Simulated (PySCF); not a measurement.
# C₅H₁₁NO: geometry, NMR shifts, spin-spin couplings and electronic excitations

Aim: predict the NMR shifts, spin-spin couplings and electronic excitations of C₅H₁₁NO (`CC(C)(C)C(N)=O`).

Computed with PySCF 2.14.0, with density-fitted response routines of our own, on a single molecule in the gas phase. Atoms are numbered from 0 throughout.

## 1. The starting structure

18 atoms, charge 0, multiplicity 1; geometry from: GFN2-xTB.

Bonds of the start (Å): C0–C1 1.53, C1–C2 1.53, C1–C3 1.53, C1–C4 1.53, C4–N5 1.35, C4–O6 1.21, C0–H7 1.09, C0–H8 1.09, C0–H9 1.09, C2–H10 1.09, C2–H11 1.09, C2–H12 1.09, C3–H13 1.09, C3–H14 1.09, C3–H15 1.09, N5–H16 1.01, N5–H17 1.00.

## 2. Geometry optimisation at PBE0-D3(BJ)/def2-SVP

What the job is given:

```
{"job": {"xc": "PBE0", "basis": "def2-SVP", "d3": "d3bj", "grid": 1, "kind": "geom"}, "charge": 0, "multiplicity": 1}
C     -0.058699     0.278342     1.504255
C     -0.263289     0.023666     0.006751
C     -1.687165    -0.479009    -0.233477
C     -0.036517     1.312790    -0.791128
C      0.715044    -1.058299    -0.471181
N      2.026199    -0.754595    -0.319661
O      0.366295    -2.112627    -0.951299
H      0.921243     0.701267     1.714771
H     -0.811268     0.977952     1.862140
H     -0.159897    -0.649262     2.063058
H     -2.412409     0.262478     0.092897
H     -1.855488    -1.403335     0.312381
H     -1.839636    -0.683661    -1.289727
H      0.944907     1.742252    -0.599941
H     -0.125793     1.118541    -1.857791
H     -0.786933     2.050548    -0.513797
H      2.710172    -1.430681    -0.615532
H      2.344475     0.109952     0.075627
```

**Question.** This job is followed by: GIAO PBE0/pcSseg-1 NMR shielding, non-relativistic, gas phase; B3LYP/pcJ-1 indirect spin-spin coupling, non-relativistic, gas phase; TDDFT wB97X-D/def2-SVPD, vertical, gas phase, core orbitals frozen in the response; GIAO CAM-B3LYP/pcSseg-1 NMR shielding, non-relativistic, gas phase. What will the session give for the following? point group; rotational constants (main isotopes); 13C shifts against TMS (PBE0/pcSseg-1, means over atoms taken as alike); 1H shifts against TMS (PBE0/pcSseg-1, means over atoms taken as alike); 15N shifts against NH3 (PBE0/pcSseg-1); 17O shifts against H2O (PBE0/pcSseg-1); largest coupling of the table (B3LYP/pcJ-1); lowest singlet (wB97X-D/def2-SVPD); brightest single state of those computed; lowest triplet; vertical ionisation energy (ΔSCF); range of the shift of O6.

The runs gave:

| quantity | value |
| --- | --- |
| point group | Cs |
| rotational constants (main isotopes) | 3.28, 2.37, 1.97 GHz |
| 13C shifts against TMS (PBE0/pcSseg-1, means over atoms taken as alike) | 178.0, 38.0, 29.6 ppm |
| 1H shifts against TMS (PBE0/pcSseg-1, means over atoms taken as alike) | 4.71, 4.30, 1.06 ppm |
| 15N shifts against NH3 (PBE0/pcSseg-1) | 109.0 ppm |
| 17O shifts against H2O (PBE0/pcSseg-1) | 424.4 ppm |
| measured, and computed on the same scale | C1 δ 38.6, 38.0; C0 δ 27.6, 29.6; H7 δ 1.22, 1.06 ppm |
| largest coupling of the table (B3LYP/pcJ-1) | 1J(C,H) C0–H7, 133.7 Hz |
| lowest singlet (wB97X-D/def2-SVPD) | 5.70 eV (217 nm), f = 0.001 |
| brightest single state of those computed | state 4, 7.73 eV, f = 0.154 |
| lowest triplet | 5.25 eV |
| vertical ionisation energy (ΔSCF) | 9.43 eV |
| range of the shift of O6 | 424.4 to 432.8 ppm |

**Reading.** At PBE0/pcSseg-1: Shielding is most anisotropic at O6 (span 727 ppm, paramagnetic term -490 ppm). Against the measured 13C shifts the unscaled results are off by 1.3 ppm on average (signed mean +0.7, 2 signals). The one measured 1H shift is missed by -0.16 ppm (computed less measured, unscaled). Vibration, temperature and solvent are missing from the calculation, and it holds one conformer, so part of the miss against the measured shifts is not the functional's. In the run at B3LYP/pcJ-1, the largest coupling of the table is C0–H7 (mean over like pairs), 133.7 Hz, of which the Fermi-contact term gives 132.0 Hz. The lowest singlet, at 5.70 eV, is HOMO→LUMO+1 0.95 and is dark; of the 10 states computed, the strongest absorption comes from state 4 at 7.73 eV. The lowest triplet lies 0.46 eV below the lowest singlet (triplets in Tamm-Dancoff, singlets in full TDDFT). At wB97X-D/def2-SVPD, the highest states lie near or above the ionisation energy, where they hang on the basis. The orbital energy would give 9.16 eV for ionisation, ΔSCF gives 9.43 eV. In ppm, O6 moves most: its shift spreads over 8.4 ppm, from 424.4 (PBE0/pcSseg-1) to 432.8 (CAM-B3LYP/pcSseg-1). Part of that comes from the computed reference.

**Sources of the measured values.**

Pretsch, Buehlmann, Badertscher, Structure Determination of Organic Compounds, 4th ed. (2009) reports, for a solution: 13C shift of C1 against TMS 38.6 ppm; 13C shift of C0, C2, C3 against TMS 27.6 ppm; 1H shift of H7, H8, H9, H10, H11 and 4 more against TMS 1.22 ppm.

Wall time of the runs with 18 atoms in the input: PBE0/pcSseg-1 NMR shielding, 22 s; CAM-B3LYP/pcSseg-1 NMR shielding, 28 s; PBE0-D3(BJ)/def2-SVP geometry optimisation, 48 s; B3LYP/pcJ-1 indirect spin-spin coupling, 84 s; TDDFT wB97X-D/def2-SVPD, 2.4 min. They ran on one thread (processor not recorded). The times give a sense of scale, and aren't a controlled comparison.
